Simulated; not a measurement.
# C2H4FSi radical: a spread of methods and bases

Aim: run C2H4FSi radical under a spread of inputs, and see what each costs and gives.

Method: the settings change from run to run; program: unnamed code, Gaussian basis.

### 1 The geometry

An earlier PBE0-D4 in a triple-zeta def2 set relaxation fixed the geometry.

8 atoms, charge 0, spin multiplicity 2.

Atoms are counted from 1 here; the program's logs count them from 0.

Bond lengths: C1–C2 1.303 Å, C1–H5 1.082 Å, C2–Si3 1.856 Å, C2–H6 1.097 Å, Si3–F4 1.602 Å, Si3–H7 1.484 Å, Si3–H8 1.479 Å. Angles: C2–C1–H5 139.8°, C1–C2–Si3 120.4°, C1–C2–H6 120.2°, Si3–C2–H6 119.3°, C2–Si3–F4 109.5°, C2–Si3–H7 110.6°, C2–Si3–H8 110.0°, F4–Si3–H7 106.5°, F4–Si3–H8 108.6°, H7–Si3–H8 111.5°.

### 2 B2PLYP/6-31++G**

This run has coordinates scaled by 1.05, finite nuclei.

File in.yaml:

```yaml
crystal:
  periodic: [false, false, false]
  atoms:
    - {symbol: C, position_ang: [0.195945, 1.748782, 0.268505]}
    - {symbol: C, position_ang: [-0.447798, 0.645208, -0.222025]}
    - {symbol: Si, position_ang: [0.310524, -1.132899, 0.027846]}
    - {symbol: F, position_ang: [-0.767859, -2.085956, 0.898483]}
    - {symbol: H, position_ang: [0.079334, 2.878427, 0.299490]}
    - {symbol: H, position_ang: [-1.431591, 0.761080, -0.809881]}
    - {symbol: H, position_ang: [0.517611, -1.838752, -1.345400]}
    - {symbol: H, position_ang: [1.640538, -1.035843, 0.824391]}
basis:
  gaussian: {orbitals: "6-31++G**", nuclear_model: gaussian}
magnetization: {spin_polarized: true, initial_magnetization: 1}
hamiltonian: {xc: {name: B2PLYP}}
output: {forces: true}
```

On the command line:

```sh
$ dft run in.yaml --threads 4 --pin off --events-out ev --progress --plain --max-ram 10444MiB
```

What it wrote, shortened:

```text
Functional definition: B2PLYP
  name "B2PLYP"
  cite "Grimme, J. Chem. Phys. 124, 034108 (2006) doi:10.1063/1.2148954"
  cite "Becke, Phys. Rev. A 38, 3098 (1988) doi:10.1103/PhysRevA.38.3098"
  cite "Lee, Yang & Parr, Phys. Rev. B 37, 785 (1988) doi:10.1103/PhysRevB.37.785"
[...]
907 factors; integrals over basis functions are off by at most 1.0e-3 eV
[...]
mean field -12719.27256249 eV, -467.4246452391 hartree, gradient 3.8e-6 eV, S^2 0.800531; 0 other end points of the search recorded, 0 dependent functions left out
8 core orbitals not correlated: weight in the atoms' cores, before any rotation towards them, 1.000 or more for the frozen orbitals, at most 0.000 for the correlated occupied ones
reference -12719.27277688 eV, -467.4246531175 hartree; 12, 11 occupied and 84, 85 virtual orbitals, 907 factors
second order -17.37113194 eV of doubles, -0.00000000 eV of singles
[...]
Total energy: -12723.96298250 eV, -467.5970149950 hartree
Atom 0 at     0.195945     1.748782     0.268505 Å, force    -1.506982    -0.926857    -0.994808 eV/Å
Atom 1 at    -0.447798     0.645208    -0.222025 Å, force     0.550376     1.396857     0.458303 eV/Å
Atom 2 at     0.310524    -1.132899     0.027846 Å, force    -0.034649     0.048050    -0.009739 eV/Å
Atom 3 at    -0.767859    -2.085956     0.898483 Å, force     0.907729     0.821467    -0.738434 eV/Å
Atom 4 at     0.079334     2.878427     0.299490 Å, force     0.075931    -1.700101    -0.107722 eV/Å
Atom 5 at    -1.431591     0.761080    -0.809881 Å, force     1.408367    -0.133940     0.845412 eV/Å
Atom 6 at     0.517611    -1.838752    -1.345400 Å, force    -0.216808     0.591483     1.208267 eV/Å
Atom 7 at     1.640538    -1.035843     0.824391 Å, force    -1.183963    -0.096958    -0.661280 eV/Å
Dipole moment:     0.093600     0.376947    -0.248342 e Å
```

Run time: 3.8 s. Hardware: 4 threads of INTEL XEON PLATINUM 8581C at 2.10GHz, shared host.

Largest force 2.030 eV/Å, dipole 2.21 D, ⟨S²⟩ 0.801.

### 3 RPBE/6-31G*

File in.yaml:

```yaml
crystal:
  periodic: [false, false, false]
  atoms:
    - {symbol: C, position_ang: [0.186615, 1.665506, 0.255719]}
    - {symbol: C, position_ang: [-0.426475, 0.614484, -0.211452]}
    - {symbol: Si, position_ang: [0.295737, -1.078952, 0.026520]}
    - {symbol: F, position_ang: [-0.731294, -1.986624, 0.855698]}
    - {symbol: H, position_ang: [0.075556, 2.741359, 0.285229]}
    - {symbol: H, position_ang: [-1.363420, 0.724838, -0.771316]}
    - {symbol: H, position_ang: [0.492963, -1.751193, -1.281333]}
    - {symbol: H, position_ang: [1.562417, -0.986517, 0.785134]}
basis:
  gaussian: {orbitals: "6-31G*"}
magnetization: {spin_polarized: true, initial_magnetization: 1}
hamiltonian: {xc: {name: RPBE}}
output: {forces: true}
```

Launched as before.

What it wrote, shortened:

```text
Functional definition: RPBE
  name "RPBE"
  cite "Hammer, Hansen & Nørskov, Phys. Rev. B 59, 7413 (1999) doi:10.1103/PhysRevB.59.7413"
  cite "Perdew, Burke & Ernzerhof, Phys. Rev. Lett. 77, 3865 (1996) doi:10.1103/PhysRevLett.77.3865"
[...]
836 factors; their error is unknown
[...]
mean field -12730.64609600 eV, -467.8426148861 hartree, gradient 4.3e-5 eV, S^2 0.758885; 0 other end points of the search recorded, 0 dependent functions left out
[...]
reference -12730.64612797 eV, -467.8426160611 hartree; 20, 19 occupied and 52, 53 virtual orbitals, 836 factors
Total energy: -12730.64612797 eV, -467.8426160611 hartree
Atom 0 at     0.186615     1.665506     0.255719 Å, force     0.724440     0.704938     0.522896 eV/Å
Atom 1 at    -0.426475     0.614484    -0.211452 Å, force    -0.420108    -0.560933    -0.391368 eV/Å
Atom 2 at     0.295737    -1.078952     0.026520 Å, force     0.487925     0.223078    -0.337628 eV/Å
Atom 3 at    -0.731294    -1.986624     0.855698 Å, force    -0.803708    -0.730104     0.667127 eV/Å
Atom 4 at     0.075556     2.741359     0.285229 Å, force    -0.049838     0.412211     0.005866 eV/Å
Atom 5 at    -1.363420     0.724838    -0.771316 Å, force    -0.385824    -0.011559    -0.235919 eV/Å
Atom 6 at     0.492963    -1.751193    -1.281333 Å, force     0.108587    -0.111689    -0.347210 eV/Å
Atom 7 at     1.562417    -0.986517     0.785134 Å, force     0.338526     0.074058     0.116237 eV/Å
Dipole moment:    -0.001548     0.310671    -0.180193 e Å
```

Wall time 0.65 s (4 threads of INTEL XEON PLATINUM 8581C at 2.10GHz, shared host).

Largest force 1.274 eV/Å, dipole 1.73 D, ⟨S²⟩ 0.759.

### 4 CAM-B3LYP/6-31++G**

Set apart from the defaults: charge -1, multiplicity 1, a point charge of -1.00 e beside it, D3(BJ) dispersion, high accuracy.

in.yaml, as its differences from that of step 3:

```diff
@@ -12,5 +12,5 @@
 basis:
-  gaussian: {orbitals: "6-31G*"}
-magnetization: {spin_polarized: true, initial_magnetization: 1}
-hamiltonian: {xc: {name: RPBE}}
-output: {forces: true}
+  gaussian: {orbitals: "6-31++G**", point_charges: [{charge: -1.00, position_ang: [4.837, 0.118, -0.727]}]}
+total_charge: -1
+hamiltonian: {xc: {name: CAM-B3LYP}, dispersion: d3bj}
+accuracy: high
```

The command is unchanged.

What it wrote, shortened:

```text
Functional definition: CAM-B3LYP
  name "CAM-B3LYP"
  cite "Yanai, Tew & Handy, Chem. Phys. Lett. 393, 51 (2004) doi:10.1016/j.cplett.2004.06.011"
  cite "Iikura, Tsuneda, Yanai & Hirao, J. Chem. Phys. 115, 3540 (2001) doi:10.1063/1.1383587"
  cite "Becke, Phys. Rev. A 38, 3098 (1988) doi:10.1103/PhysRevA.38.3098"
  cite "Lee, Yang & Parr, Phys. Rev. B 37, 785 (1988) doi:10.1103/PhysRevB.37.785"
  cite "Vosko, Wilk & Nusair, Can. J. Phys. 58, 1200 (1980) doi:10.1139/p80-159"
[...]
  # Exact exchange under (alpha + beta erf(omega r))/r, Becke's under what is left of 1/r.
[...]
2170 factors; integrals over basis functions are off by at most 3.4e-9 eV
504 factors; integrals over basis functions are off by at most 2.3e-9 eV
[...]
mean field -12728.23639669 eV, -467.7540600697 hartree, gradient 2.5e-8 eV, S^2 0.000000; 0 other end points of the search recorded, 0 dependent functions left out
reference -12728.23641500 eV, -467.7540607428 hartree; 20, 20 occupied and 84, 84 virtual orbitals, 2170 factors
Total energy: -12728.35074612 eV, -467.7582623337 hartree
```

Wall time 2.7 s (4 threads of INTEL XEON PLATINUM 8581C at 2.10GHz, shared host); peak memory 0.45 GiB.

### 5 wPBEh/aug-pcseg-2

Options: multiplicity 4, atoms shaken by 0.08 Å, finite nuclei.

File in.yaml:

```yaml
crystal:
  periodic: [false, false, false]
  atoms:
    - {symbol: C, position_ang: [0.214414, 1.766141, 0.214491]}
    - {symbol: C, position_ang: [-0.362334, 0.701541, -0.222204]}
    - {symbol: Si, position_ang: [0.102275, -1.140529, -0.008547]}
    - {symbol: F, position_ang: [-0.649818, -1.943602, 0.757477]}
    - {symbol: H, position_ang: [0.113411, 2.848014, 0.281028]}
    - {symbol: H, position_ang: [-1.407857, 0.689536, -0.755165]}
    - {symbol: H, position_ang: [0.445144, -1.716835, -1.239291]}
    - {symbol: H, position_ang: [1.485750, -0.928993, 0.777256]}
basis:
  gaussian: {orbitals: aug-pcseg-2, nuclear_model: gaussian}
magnetization: {spin_polarized: true, initial_magnetization: 3}
hamiltonian: {xc: {name: wPBEh}}
```

Launched as before.

What it wrote, shortened:

```text
Functional definition: wPBEh
  name "wPBEh"
  cite "Heyd, Scuseria & Ernzerhof, J. Chem. Phys. 118, 8207 (2003) doi:10.1063/1.1564060"
  cite "Krukau, Vydrov, Izmaylov & Scuseria, J. Chem. Phys. 125, 224106 (2006) doi:10.1063/1.2404663"
  cite "Heyd & Scuseria, J. Chem. Phys. 120, 7274 (2004) doi:10.1063/1.1668634"
  cite "Ernzerhof & Perdew, J. Chem. Phys. 109, 3313 (1998) doi:10.1063/1.476928"
  cite "Perdew, Burke & Ernzerhof, Phys. Rev. Lett. 77, 3865 (1996) doi:10.1103/PhysRevLett.77.3865"
  parent pbe
[...]
1189 factors; their error is unknown
158 factors; integrals over basis functions are off by at most 2.4e-6 eV
[...]
mean field -12720.47812727 eV, -467.4689489275 hartree, gradient 6.1e-5 eV, S^2 3.760282; 0 other end points of the search recorded, 0 dependent functions left out
reference -12720.47822236 eV, -467.4689524218 hartree; 21, 18 occupied and 259, 262 virtual orbitals, 1189 factors
Total energy: -12720.47822236 eV, -467.4689524218 hartree
```

It took 5.5 s on 4 threads of INTEL XEON PLATINUM 8581C at 2.10GHz, shared host; peak memory 0.98 GiB.

⟨S²⟩ 3.760.

### 6 RPBE/aug-cc-pVDZ

Set apart from the defaults: atoms shaken by 0.15 Å.

File in.yaml:

```yaml
crystal:
  periodic: [false, false, false]
  atoms:
    - {symbol: C, position_ang: [0.004057, 1.361650, 0.291520]}
    - {symbol: C, position_ang: [-0.338766, 0.829743, -0.210587]}
    - {symbol: Si, position_ang: [0.392914, -1.179295, -0.014341]}
    - {symbol: F, position_ang: [-0.809442, -2.107058, 0.841497]}
    - {symbol: H, position_ang: [0.130908, 2.989832, 0.490988]}
    - {symbol: H, position_ang: [-1.387255, 0.889499, -0.784078]}
    - {symbol: H, position_ang: [0.465744, -1.747070, -1.378820]}
    - {symbol: H, position_ang: [1.611280, -1.123978, 0.799251]}
basis:
  gaussian: {orbitals: aug-cc-pVDZ}
magnetization: {spin_polarized: true, initial_magnetization: 1}
hamiltonian: {xc: {name: RPBE}}
output: {forces: true}
```

Same command.

What it wrote, shortened:

```text
Functional definition: RPBE
  name "RPBE"
  cite "Hammer, Hansen & Nørskov, Phys. Rev. B 59, 7413 (1999) doi:10.1103/PhysRevB.59.7413"
  cite "Perdew, Burke & Ernzerhof, Phys. Rev. Lett. 77, 3865 (1996) doi:10.1103/PhysRevLett.77.3865"
[...]
1229 factors; their error is unknown
[...]
mean field -12704.77329238 eV, -466.8918068902 hartree, gradient 1.3e-5 eV, S^2 0.754660; 1 other end points of the search recorded, 0 dependent functions left out
[...]
reference -12704.77340361 eV, -466.8918109779 hartree; 20, 19 occupied and 112, 113 virtual orbitals, 1229 factors
Total energy: -12704.77340361 eV, -466.8918109779 hartree
Atom 0 at     0.004057     1.361650     0.291520 Å, force    69.591458   110.246200    98.993646 eV/Å
Atom 1 at    -0.338766     0.829743    -0.210587 Å, force   -70.688705  -105.379041   -98.430370 eV/Å
Atom 2 at     0.392914    -1.179295    -0.014341 Å, force    -2.377647    -0.204482     0.159286 eV/Å
Atom 3 at    -0.809442    -2.107058     0.841497 Å, force     1.066139     0.697380    -0.620943 eV/Å
Atom 4 at     0.130908     2.989832     0.490988 Å, force    -0.234654    -3.818174    -0.025720 eV/Å
Atom 5 at    -1.387255     0.889499    -0.784078 Å, force     1.841294    -1.185127     0.023659 eV/Å
Atom 6 at     0.465744    -1.747070    -1.378820 Å, force     0.279224    -0.395713    -0.404689 eV/Å
Atom 7 at     1.611280    -1.123978     0.799251 Å, force     0.522891     0.038959     0.305131 eV/Å
Dipole moment:     0.181312     0.007583    -0.285290 e Å
```

Run time: 1.9 s. Hardware: 4 threads of INTEL XEON PLATINUM 8581C at 2.10GHz, shared host.

Largest force 163.698 eV/Å, dipole 1.62 D, ⟨S²⟩ 0.755.

[end of part 1 of 2]

Hardware for the timed runs behind this: 4 threads of Intel Xeon Platinum 8581C. The machines were shared with other jobs. The program was a development build.
